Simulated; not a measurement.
**Ga3Se: freezing in a mode**

The task, for Ga3Se: freeze in mode 9 at growing amplitude.

Method: DFT PBE+D3(BJ), scalar-relativistic, plane waves, PAW.

3 further runs of the same task are left out: 3 set aside as unsound or not needed.

### 1 The system as given

Symmetry: Pm-3m, No. 221, cubic system. Conventional cell: a = 4.324 Å, b = 4.324 Å, c = 4.324 Å, α = 90.00°, β = 90.00°, γ = 90.00°. Around Ga (site symmetry 4/mmm) lie 8 Ga at 3.06 Å and 4 Se at 3.06 Å. Around Se (site symmetry m-3m) lie 12 Ga at 3.06 Å.

Structure file:

```cif
data_structure
_symmetry_space_group_name_H-M 'Pm-3m'
_symmetry_Int_Tables_number 221
_cell_length_a 4.3236
_cell_length_b 4.3236
_cell_length_c 4.3236
_cell_angle_alpha 90.000
_cell_angle_beta 90.000
_cell_angle_gamma 90.000
_cell_volume 80.82
loop_
_atom_site_label
_atom_site_type_symbol
_atom_site_symmetry_multiplicity
_atom_site_Wyckoff_symbol
_atom_site_fract_x
_atom_site_fract_y
_atom_site_fract_z
_atom_site_occupancy
Ga1 Ga 3 c 0.00000 0.50000 0.50000 1
Se1 Se 1 a 0.00000 0.00000 0.00000 1
```

It goes back to an entry of the Materials Project, which need not be the stable form.

It is built from the cell relaxed beforehand with the same method (20.21 Å³/atom).

### 2 Zero of energy

The cell is repeated 2 times, 8 atoms in all. The reference gives a free energy of -33639.1281 eV, pressure 0.04 GPa, largest force 0.000 eV/Å and gap on the mesh none (metal). It was computed beforehand with the settings of the runs below.

### 3 The scan: freezing in a mode

Mode 9 of the phonon run on this cell, counted from the lowest, is frozen in: each atom moves by x times its row below, so x is the largest displacement.

```
atom      ux      uy     uz
 Ga1   0.000   0.000  0.000
 Ga2   0.000   0.000  0.000
 Ga3   0.000   0.000  0.000
 Ga4   0.000   0.000  0.000
 Ga5   0.707   0.707  0.000
 Ga6  -0.707  -0.707  0.000
 Se7   0.446   0.446  0.000
 Se8  -0.446  -0.446  0.000
```

### 4 At x = -0.300 Å

input.yaml reads:

```yaml
crystal:
  lattice:
    - [4.3236103157, 0.0, 0.0]
    - [0.0, 4.3236103157, 0.0]
    - [0.0, 0.0, 8.6472206315]
  atoms:
    - { symbol: Ga, position: [0.0, 0.5, 0.25] }
    - { symbol: Ga, position: [0.0, 0.5, 0.75] }
    - { symbol: Ga, position: [0.5, 0.0, 0.25] }
    - { symbol: Ga, position: [0.5, 0.0, 0.75] }
    - { symbol: Ga, position: [0.4509363659, 0.4509363659, 0.0] }
    - { symbol: Ga, position: [0.5490636341, 0.5490636341, 0.5] }
    - { symbol: Se, position: [-0.0309562007, -0.0309562007, 0.0] }
    - { symbol: Se, position: [0.0309562007, 0.0309562007, 0.5] }
basis:
  ecutwfc: 420
kpoints:
  mp_grid: { grid: [12, 12, 6] }
hamiltonian:
  xc: pbe
  dispersion: d3bj
scf:
  occupations: { method: gaussian, width: 0.15 }
output:
  forces: true
  stress: true
  eigenvalues: true
```

Command:

```console
$ dft run input.yaml --threads 2 --pin off --max-ram 5120MiB --backend cpu --events-out ev --progress --plain --runs-dir out
```

The program printed (excerpt; [...] marks lines left out):

```text
Warning: RAYON_NUM_THREADS=2 ignored (pool sized by the plan → 2); use --threads N
[...]
Pseudopotentials: kind: paw
Pseudopotential: Ga, paw, valence charge 13, recommended cutoff 420 eV (normal), Ga.paw
Pseudopotential: Se, paw, valence charge 16, recommended cutoff 420 eV (normal), Se.paw
Functional definition: PBE
[...]
Crystal: 8 atoms, lattice volume = 161.648 Å³
Basis set: ecut = 420 eV, 3117 PW (Γ), exchange–correlation on 60×60×120 points (8 copies of the dense FFT grid, shifted against one another)
Bands: 66, of which v1, the nominal top of the filled ones, is band 55 counted from 1 (54 counted from 0)
Symmetry: 8 space group operations
Space group: Cmcm (ITA 63), of the structure as read, at distance tolerance 5.4e-5 Å
[...]
Entropy (-TS):   -0.036318 eV (-4.540 meV/atom)
Fermi energy:    9.653127 eV
[...]
--- Forces (eV/Å), atoms counted from 1 ---
  atom   1  Ga     0.00000000    -0.00000000     0.00000000
  atom   2  Ga     0.00000000     0.00000000     0.00000000
  atom   3  Ga     0.00000000     0.00000000    -0.00000000
  atom   4  Ga     0.00000000     0.00000000     0.00000000
  atom   5  Ga     0.10177420     0.10177420     0.00000000
  atom   6  Ga    -0.10177420    -0.10177420     0.00000000
  atom   7  Se     0.05888837     0.05888837     0.00000000
  atom   8  Se    -0.05888837    -0.05888837     0.00000000
[...]
--- Stress (GPa, compression-positive) ---
        0.108790      -0.403233       0.000000
       -0.403233       0.108790       0.000000
        0.000000       0.000000       0.751920
  P = ⅓ Tr σ = 0.3232 GPa (3.232 kbar)
--- Band table (eV; the first three rows and the last of 172) ---
[...]
```

Wall time 23 s (2 threads of Intel Xeon 6975P-C (Granite Rapids), shared host); peak memory 1.4 GiB.

### 5 Changing settings: dr2_threshold 1.0e-08

Changes to input.yaml since step 4:

```diff
@@ -23,5 +23,6 @@
   occupations: { method: gaussian, width: 0.15 }
+  convergence: { dr2_threshold: 1.0e-08 }
 output:
   forces: true
+  eigenvalues: true
   stress: true
-  eigenvalues: true
```

Command:

```console
$ dft run input.yaml --threads 2 --pin off --max-ram 5120MiB --backend cpu --events-out ev --progress --plain --runs-dir out
```

The program printed (excerpt; [...] marks lines left out):

```text
Warning: output.stress: scf.convergence.dr2_threshold = 1e-8 eV is looser than the 8e-10 eV advised for a printed stress (1e-10 eV for each atom of the cell: 8). What an SCF threshold leaves in a stress goes as its square root, and in the free energy as the threshold itself, and one [...]
Warning: RAYON_NUM_THREADS=2 ignored (pool sized by the plan → 2); use --threads N
[...]
Pseudopotentials: kind: paw
Pseudopotential: Ga, paw, valence charge 13, recommended cutoff 420 eV (normal), Ga.paw
Pseudopotential: Se, paw, valence charge 16, recommended cutoff 420 eV (normal), Se.paw
[...]
  atom   2  Ga     0.00000000    -0.00000000     0.00000000
  atom   3  Ga     0.00000000     0.00000000     0.00000000
  atom   4  Ga    -0.00000000     0.00000000    -0.00000000
  atom   5  Ga     0.10177224     0.10177224     0.00000000
  atom   6  Ga    -0.10177224    -0.10177224     0.00000000
  atom   7  Se     0.05884095     0.05884095     0.00000000
  atom   8  Se    -0.05884095    -0.05884095     0.00000000
[...]
--- Stress (GPa, compression-positive) ---
        0.108954      -0.403227       0.000000
       -0.403227       0.108954       0.000000
        0.000000       0.000000       0.752055
  P = ⅓ Tr σ = 0.3233 GPa (3.233 kbar)
--- Band table (eV; the first three rows and the last of 172) ---
[...]
```

Wall time 29 s (2 threads of Intel Xeon 6975P-C (Granite Rapids), shared host); peak memory 1.4 GiB.

```tsv
run	ending	energy change	pressure (GPa)	gap (eV)	force (eV/Å)	cycles	time
step 4	converged	0	0.3	0.00	0.14	7	23 s
variant	converged	0.0 meV/atom	0.3	0.00	0.14	9	29 s
```

The changed convergence setting doesn't alter the result here (within 0.5 meV/atom). Cost: 9 SCF cycles against 7.

### 6 x = 0.225 Å

input.yaml reads:

```yaml
crystal:
  lattice:
    - [4.3236103157, 0.0, 0.0]
    - [0.0, 4.3236103157, 0.0]
    - [0.0, 0.0, 8.6472206315]
  atoms:
    - { symbol: Ga, position: [0.0, 0.5, 0.25] }
    - { symbol: Ga, position: [0.0, 0.5, 0.75] }
    - { symbol: Ga, position: [0.5, 0.0, 0.25] }
    - { symbol: Ga, position: [0.5, 0.0, 0.75] }
    - { symbol: Ga, position: [0.5367977255, 0.5367977255, 0.0] }
    - { symbol: Ga, position: [0.4632022745, 0.4632022745, 0.5] }
    - { symbol: Se, position: [0.0232171505, 0.0232171505, 0.0] }
    - { symbol: Se, position: [-0.0232171505, -0.0232171505, 0.5] }
basis:
  ecutwfc: 420
kpoints:
  mp_grid: { grid: [12, 12, 6] }
hamiltonian:
  xc: pbe
  dispersion: d3bj
scf:
  occupations: { method: gaussian, width: 0.15 }
output:
  forces: true
  stress: true
  eigenvalues: true
  write_density: true
  write_potential: true
  elf: true
  volumetric_format: npy
```

Command:

```console
$ dft run input.yaml --threads 2 --pin off --max-ram 5120MiB --backend cpu --events-out ev --progress --plain --runs-dir out
```

The program printed:

```text
Warning: RAYON_NUM_THREADS=2 ignored (pool sized by the plan → 2); use --threads N
Engine: dft, x86_64-unknown-linux-gnu
Pseudopotentials: kind: paw
Pseudopotential: Ga, paw, valence charge 13, recommended cutoff 420 eV (normal), Ga.paw
Pseudopotential: Se, paw, valence charge 16, recommended cutoff 420 eV (normal), Se.paw
Functional definition: PBE
  parameter kappa = 0.804
  parameter beta = 0.06672455060314922
  exchange = pbe_x(kappa = kappa, mu = beta*pi^2/3)
  correlation = pbe_c(beta = beta)
Crystal: 8 atoms, lattice volume = 161.648 Å³
Basis set: ecut = 420 eV, 3117 PW (Γ), exchange–correlation on 60×60×120 points (8 copies of the dense FFT grid, shifted against one another)
Bands: 66, of which v1, the nominal top of the filled ones, is band 55 counted from 1 (54 counted from 0)
Symmetry: 8 space group operations
Space group: Cmcm (ITA 63), of the structure as read, at distance tolerance 5.4e-5 Å
k-points: 172 of 864
Non-local potential: Ga, projectors of the file, l = 0: 2, l = 1: 2, l = 2: 3, l = 3: 1
Non-local potential: Se, projectors of the file, l = 0: 2, l = 1: 2, l = 2: 3, l = 3: 1
PAW form: soft (Blöchl's): semilocal exchange-correlation on the pseudo side does not see the compensation charge
PAW one-centre angular grid: Ga, 590 points (default); XC on 64 Gauss nodes
PAW one-centre angular grid: Se, 590 points (default); XC on 64 Gauss nodes
Initial density: superposition of atomic densities (neutral atoms: chi_scale 0, normalization atom), corrected by the library's trained network
Initial wavefunctions: pseudopotential atomic-orbital guess
Functional: x = pbe(κ = 0.804, μ = 0.2195149727645171), c = pbe(β = 0.06672455060314922)
SCF iter   1: F=—  HF=-33639.092101 eV  |F-HF|=—  |Δ(HF+E_count)|=         —  Δρ=9.49e-4  dr2=1.05e-3  ethr=1.77e-3  ⟨swp⟩=5.9  Hψ=39453  notcnv=0  defer=9
preconditioner: auto → Kerker (q_TF=auto, 2.559 Å⁻¹)  [metal: Δε(μ)=0.003 eV  Ē_g=14.517 eV  σ=0.150 eV  W_gap=0.01  n_scr=46 (ndim 8)  ℏωp=27.7 eV  f_vac=0.000  D(μ)=3.20/eV (n_scr^D=16)]
SCF iter   2: F=—  HF=-33639.089447 eV  |F-HF|=—  |Δ(HF+E_count)|=   2.65e-3  Δρ=5.87e-4  dr2=3.84e-4  ethr=9.55e-7  ⟨swp⟩=2.3  Hψ=22659  notcnv=0  defer=9
SCF iter   3: F=—  HF=-33639.089573 eV  |F-HF|=—  |Δ(HF+E_count)|=   1.26e-4  Δρ=3.33e-4  dr2=1.58e-4  ethr=3.49e-7  ⟨swp⟩=2.0  Hψ=16166  notcnv=0  defer=9
SCF iter   4: F=—  HF=-33639.089657 eV  |F-HF|=—  |Δ(HF+E_count)|=   8.43e-5  Δρ=9.49e-5  dr2=1.40e-5  ethr=1.44e-7  ⟨swp⟩=2.0  Hψ=13442  notcnv=0  defer=9
SCF iter   5: F=—  HF=-33639.089601 eV  |F-HF|=—  |Δ(HF+E_count)|=   5.58e-5  Δρ=3.14e-5  dr2=2.50e-6  ethr=1.27e-8  ⟨swp⟩=2.0  Hψ=20199  notcnv=0  defer=9
SCF iter   6: F=—  HF=-33639.089601 eV  |F-HF|=—  |Δ(HF+E_count)|=   1.28e-7  Δρ=1.22e-5  dr2=3.52e-7  ethr=2.27e-9  ⟨swp⟩=2.0  Hψ=20327  notcnv=0  defer=9
SCF iter   7: F=-33639.089601 eV  HF=-33639.089601 eV  |F-HF|=2.20e-8  |Δ(HF+E_count)|=   2.36e-7  Δρ=4.87e-6  dr2=5.84e-8  ethr=9.09e-11  ⟨swp⟩=11.7  Hψ=96419  notcnv=0
SCF 1 converged in 7 iterations: F = -33639.089601 eV  dr2 = 5.84e-8
SCF converged after 7 iterations
Free energy (F): -33639.089601 eV
Harris-Foulkes:  -33639.089601 eV  (|F-HF|=2.20e-8)
Internal energy: -33639.053626 eV  (E = F + TS)
E sigma→0 (E₀):  -33639.071613 eV
Entropy (-TS):   -0.035975 eV (-4.497 meV/atom)
Fermi energy:    9.654736 eV
--- Per-component energies (eV) ---
  E_band       = -953.914939
  E_kinetic    = 921.699026
  E_local      = -15224.054899  (includes V_loc(G=0)·N_el)
  E_nonlocal   = 1337.141325
  E_hartree    = 7268.738025
  E_xc         = -626.457979
  E_vxc        = -546.385011  (∫ρ·V_xc dr)
  E_paw        = -15726.063681  (= ΣΔE_a)
  E_vpaw       = -1979.789555  (= ΣTr[D̂ρ^β])
  E_aug_tail   = -0.001809  (compensation charges beyond the density's cutoff)
  E_ewald      = -11587.522807
  E_disp       = -2.530827  (pairwise vdW)
  E_smearing   = -0.035975  (= −TS)
  E_closure    = 0.000000  (closes the sum)
  Σ components = -33639.089601   (vs F -33639.089601, Δ=0.00e0)
--- Forces (eV/Å), atoms counted from 1 ---
  atom   1  Ga     0.00000000     0.00000000     0.00000000
  atom   2  Ga     0.00000000     0.00000000     0.00000000
  atom   3  Ga     0.00000000     0.00000000     0.00000000
  atom   4  Ga     0.00000000     0.00000000     0.00000000
  atom   5  Ga    -0.08069620    -0.08069620     0.00000000
  atom   6  Ga     0.08069620     0.08069620     0.00000000
  atom   7  Se    -0.05224136    -0.05224136     0.00000000
  atom   8  Se     0.05224136     0.05224136     0.00000000
  max |Σ_I F_I| component: 6.94e-18 eV/Å
--- Stress (GPa, compression-positive) ---
        0.082302      -0.236536       0.000000
       -0.236536       0.082302       0.000000
        0.000000       0.000000       0.445298
  P = ⅓ Tr σ = 0.2033 GPa (2.033 kbar)
--- Band table (eV; the first three rows and the last of 172) ---
  k-point 0: bands = ["-38.4398", "-38.4397", "-38.4394", "-38.4394", "-38.4389", "-38.4389", "-38.4377", "-38.4377", "-38.4376", "-38.4376", "-5.4549", "-5.4117", "-5.4057", "-5.3997", "-5.3742", "-5.3423", "-5.3418", "-5.3400", "-5.3045", "-5.3043", "-5.3020", "-5.2729", "-5.2626", "-5.2586", "-5.2542", "-5.2489", "-5.2489", "-5.2460", "-5.2416", "-5.2227", "-5.2110", "-5.2098", "-5.1671", "-5.1663", "-5.1541", "-5.1525", "-5.1051", "-5.1049", "-5.1039", "-5.0915", "-4.2693", "-3.8426", "0.6862", "2.0489", "4.2794", "5.5597", "5.5847", "5.6626", "6.2811", "6.5345", "6.9915", "7.2599", "7.7287", "8.5542", "9.0826", "9.2788", "10.5679", "11.3934", "11.4126", "11.5749", "13.9863", "14.0787", "14.0998", "14.2089", "14.2246", "14.3442"]
  k-point 1: bands = ["-38.4398", "-38.4397", "-38.4394", "-38.4394", "-38.4389", "-38.4389", "-38.4377", "-38.4377", "-38.4376", "-38.4376", "-5.4483", "-5.4087", "-5.4015", "-5.3990", "-5.3745", "-5.3452", "-5.3412", "-5.3397", "-5.3197", "-5.3167", "-5.3154", "-5.2815", "-5.2678", "-5.2600", "-5.2496", "-5.2472", "-5.2398", "-5.2370", "-5.2335", "-5.2077", "-5.2055", "-5.2044", "-5.1668", "-5.1664", "-5.1563", "-5.1537", "-5.1091", "-5.1052", "-5.1049", "-5.0968", "-4.2459", "-3.8776", "0.7845", "1.9721", "4.2910", "5.2210", "5.6275", "5.6974", "6.2418", "6.4559", "7.2242", "7.4518", "7.6507", "8.6281", "9.2677", "9.4645", "10.7314", "11.2943", "11.3488", "11.4154", "13.1049", "13.7446", "13.9165", "14.0033", "14.0886", "14.1026"]
  k-point 2: bands = ["-38.4398", "-38.4397", "-38.4394", "-38.4394", "-38.4389", "-38.4389", "-38.4377", "-38.4377", "-38.4376", "-38.4376", "-5.4298", "-5.4016", "-5.3972", "-5.3889", "-5.3746", "-5.3673", "-5.3449", "-5.3426", "-5.3373", "-5.3318", "-5.3276", "-5.2982", "-5.2685", "-5.2630", "-5.2490", "-5.2466", "-5.2353", "-5.2282", "-5.2110", "-5.1937", "-5.1877", "-5.1857", "-5.1667", "-5.1664", "-5.1594", "-5.1523", "-5.1237", "-5.1125", "-5.1049", "-5.1047", "-4.1788", "-3.9677", "1.0506", "1.7448", "4.3409", "4.7641", "5.7494", "5.8065", "6.1147", "6.2317", "7.2103", "7.4753", "8.2601", "8.7861", "9.7466", "9.9188", "10.8800", "10.9781", "11.1385", "11.4127", "11.9601", "12.9009", "13.7703", "13.7710", "13.7782", "13.7935"]
  k-point 171: bands = ["-38.4398", "-38.4398", "-38.4394", "-38.4394", "-38.4388", "-38.4388", "-38.4378", "-38.4378", "-38.4376", "-38.4376", "-5.4648", "-5.4648", "-5.3431", "-5.3431", "-5.3391", "-5.3391", "-5.3278", "-5.3278", "-5.3182", "-5.3182", "-5.2937", "-5.2937", "-5.2820", "-5.2820", "-5.2398", "-5.2398", "-5.2254", "-5.2254", "-5.2211", "-5.2211", "-5.2059", "-5.2059", "-5.1906", "-5.1906", "-5.1778", "-5.1778", "-5.1568", "-5.1568", "-5.1372", "-5.1372", "-3.2695", "-3.2695", "2.8233", "2.8233", "2.9502", "2.9502", "3.6163", "3.6163", "5.3317", "5.3317", "6.7244", "6.7244", "6.7815", "6.7815", "7.9547", "7.9547", "11.5956", "11.5956", "13.2399", "13.2399", "13.2742", "13.2742", "15.6851", "15.6851", "16.3938", "16.3938"]
```

Wall time 30 s (2 threads of Intel Xeon 6975P-C (Granite Rapids), shared host); peak memory 1.4 GiB.

Axes a, b and c in the maps are those of this run's conventional cell (a, b, c = 6.115, 6.115, 8.647 Å).

Density in a lattice plane of the grid's cell (edges 6.11 and 8.65 Å, at 0.000 of the third edge), which holds Ga and Se.

Values in e/Å³, 12 rows by 8 columns:
```
 1.64  0.63  0.13  0.18  0.96  0.48  0.14  0.35
 0.16  0.14  0.11  0.10  0.12  0.13  0.12  0.11
 0.09  0.09  0.14  0.10  0.10  0.10  0.14  0.09
 0.16  0.11  0.12  0.13  0.12  0.10  0.11  0.14
 1.64  0.35  0.14  0.48  0.96  0.18  0.13  0.63
37.59  0.70  0.19  3.25 29.69  0.33  0.20  2.67
 1.64  0.35  0.14  0.48  0.96  0.18  0.13  0.63
 0.16  0.11  0.12  0.13  0.12  0.10  0.11  0.14
 0.09  0.09  0.14  0.10  0.10  0.10  0.14  0.09
 0.16  0.14  0.11  0.10  0.12  0.13  0.12  0.11
 1.64  0.63  0.13  0.18  0.96  0.48  0.14  0.35
37.59  2.67  0.20  0.33 29.69  3.25  0.19  0.70
```
Columns run along the first of these edges and rows up along the second, over one cell in 8 and 12 even steps from the bottom left corner. Atoms in the plane (fractional): Ga at (0.54, 0.00), Ga at (0.46, 0.50), Se at (0.02, 0.00), Se at (0.98, 0.50).

ELF in the same plane.

Ten even steps from ' ' (0.06) to '@' (0.78):
```
**##@@%%==::----    ::::::++@@@@
@@@@@@**::..------------::::##@@
****==::....::--====----::..::++
........::::......::::--::....  
    ..::::--::..  ..::--::::..  
..  ....::--::::......::::......
**++::..::----====--::....::==**
@@@@##::::------------..::**@@@@
**@@@@++::::::    ----::==%%@@##
..##@@**::::..::  ..--::==@@@@::
**@@@@++::::::    ----::==%%@@##
@@@@##::::------------..::**@@@@
**++::..::----====--::....::==**
..  ....::--::::......::::......
    ..::::--::..  ..::--::::..  
........::::......::::--::....  
****==::....::--====----::..::++
@@@@@@**::..------------::::##@@
**##@@%%==::----    ::::::++@@@@
..::@@@@==::--..  ::..::::**@@##
```
Columns run along the first of these edges and rows up along the second, over one cell in 16 and 20 even steps from the bottom left corner. Atoms in the plane (fractional): Ga at (0.54, 0.00), Ga at (0.46, 0.50), Se at (0.02, 0.00), Se at (0.98, 0.50).

Both are smooth fields of the valence electrons: close to the nuclei they are not physical.

Outside the cores ELF peaks at 0.79 in the shell around Se, 0.8 Å from Se.

### 7 At x = -0.150 Å

Changes to input.yaml since step 6:

```diff
@@ -10,6 +10,6 @@
     - { symbol: Ga, position: [0.5, 0.0, 0.75] }
-    - { symbol: Ga, position: [0.5367977255, 0.5367977255, 0.0] }
-    - { symbol: Ga, position: [0.4632022745, 0.4632022745, 0.5] }
-    - { symbol: Se, position: [0.0232171505, 0.0232171505, 0.0] }
-    - { symbol: Se, position: [-0.0232171505, -0.0232171505, 0.5] }
+    - { symbol: Ga, position: [0.475468183, 0.475468183, 0.0] }
+    - { symbol: Ga, position: [0.524531817, 0.524531817, 0.5] }
+    - { symbol: Se, position: [-0.0154781004, -0.0154781004, 0.0] }
+    - { symbol: Se, position: [0.0154781004, 0.0154781004, 0.5] }
 basis:
```

Command:

```console
$ dft run input.yaml --threads 2 --pin off --max-ram 5120MiB --backend cpu --events-out ev --progress --plain --runs-dir out
```

The program printed (excerpt; [...] marks lines left out):

```text
[...]
SCF converged after 7 iterations
Free energy (F): -33639.110391 eV
[...]
E sigma→0 (E₀):  -33639.092750 eV
Entropy (-TS):   -0.035282 eV (-4.410 meV/atom)
Fermi energy:    9.655268 eV
[...]
--- Forces (eV/Å), atoms counted from 1 ---
  atom   1  Ga     0.00000000    -0.00000000    -0.00000000
  atom   2  Ga     0.00000000    -0.00000000     0.00000000
  atom   3  Ga    -0.00000000     0.00000000    -0.00000000
[...]
  atom   5  Ga     0.05654882     0.05654882     0.00000000
  atom   6  Ga    -0.05654882    -0.05654882     0.00000000
  atom   7  Se     0.03896889     0.03896889     0.00000000
  atom   8  Se    -0.03896889    -0.03896889     0.00000000
[...]
--- Stress (GPa, compression-positive) ---
        0.062375      -0.110290       0.000000
       -0.110290       0.062375       0.000000
        0.000000       0.000000       0.223504
  P = ⅓ Tr σ = 0.1161 GPa (1.161 kbar)
--- Band table (eV; the first three rows and the last of 172) ---
[...]
```

Run time: 30 s. Hardware: 2 threads of Intel Xeon 6975P-C (Granite Rapids), shared host; peak memory 1.4 GiB.

The maps below are laid out on this run's own conventional cell (a, b, c = 6.115, 6.115, 8.647 Å).

Density in a lattice plane of the grid's cell (edges 6.11 and 8.65 Å, at 0.000 of the third edge), which holds Ga and Se.

Values in e/Å³, 12 rows by 8 columns:
```
 1.72  0.38  0.13  0.40  1.08  0.21  0.13  0.57
 0.16  0.11  0.12  0.13  0.13  0.10  0.11  0.13
 0.09  0.09  0.14  0.10  0.11  0.10  0.14  0.09
 0.16  0.13  0.11  0.10  0.13  0.13  0.12  0.11
 1.72  0.57  0.13  0.21  1.08  0.40  0.13  0.38
41.69  1.98  0.18  0.43 40.44  1.84  0.18  0.80
 1.72  0.57  0.13  0.21  1.08  0.40  0.13  0.38
 0.16  0.13  0.11  0.10  0.13  0.13  0.12  0.11
 0.09  0.09  0.14  0.10  0.11  0.10  0.14  0.09
 0.16  0.11  0.12  0.13  0.13  0.10  0.11  0.13
 1.72  0.38  0.13  0.40  1.08  0.21  0.13  0.57
41.69  0.80  0.18  1.84 40.44  0.43  0.18  1.98
```
Columns run along the first of these edges and rows up along the second, over one cell in 8 and 12 even steps from the bottom left corner. Atoms in the plane (fractional): Ga at (0.48, 0.00), Ga at (0.52, 0.50), Se at (0.98, 0.00), Se at (0.02, 0.50).

ELF in the same plane.

Ten even steps from '0' (0.06) to '9' (0.79):
```
6996222002323897
9973133333311589
6521123443211246
1011222211222111
0012232101232210
1111222112222110
6642112344321125
9985113333331379
6798323200222699
1399423121122796
6798323200222699
9985113333331379
6642112344321125
1111222112222110
0012232101232210
1011222211222111
6521123443211246
9973133333311589
6996222002323897
1697221121324993
```
Columns run along the first of these edges and rows up along the second, over one cell in 16 and 20 even steps from the bottom left corner. Atoms in the plane (fractional): Ga at (0.48, 0.00), Ga at (0.52, 0.50), Se at (0.98, 0.00), Se at (0.02, 0.50).

Both are smooth fields of the valence electrons: close to the nuclei they are not physical.

Maxima of ELF outside the ion cores: 0.79 in the shell around Se, 0.8 Å from Se.

[end of part 1 of 2]
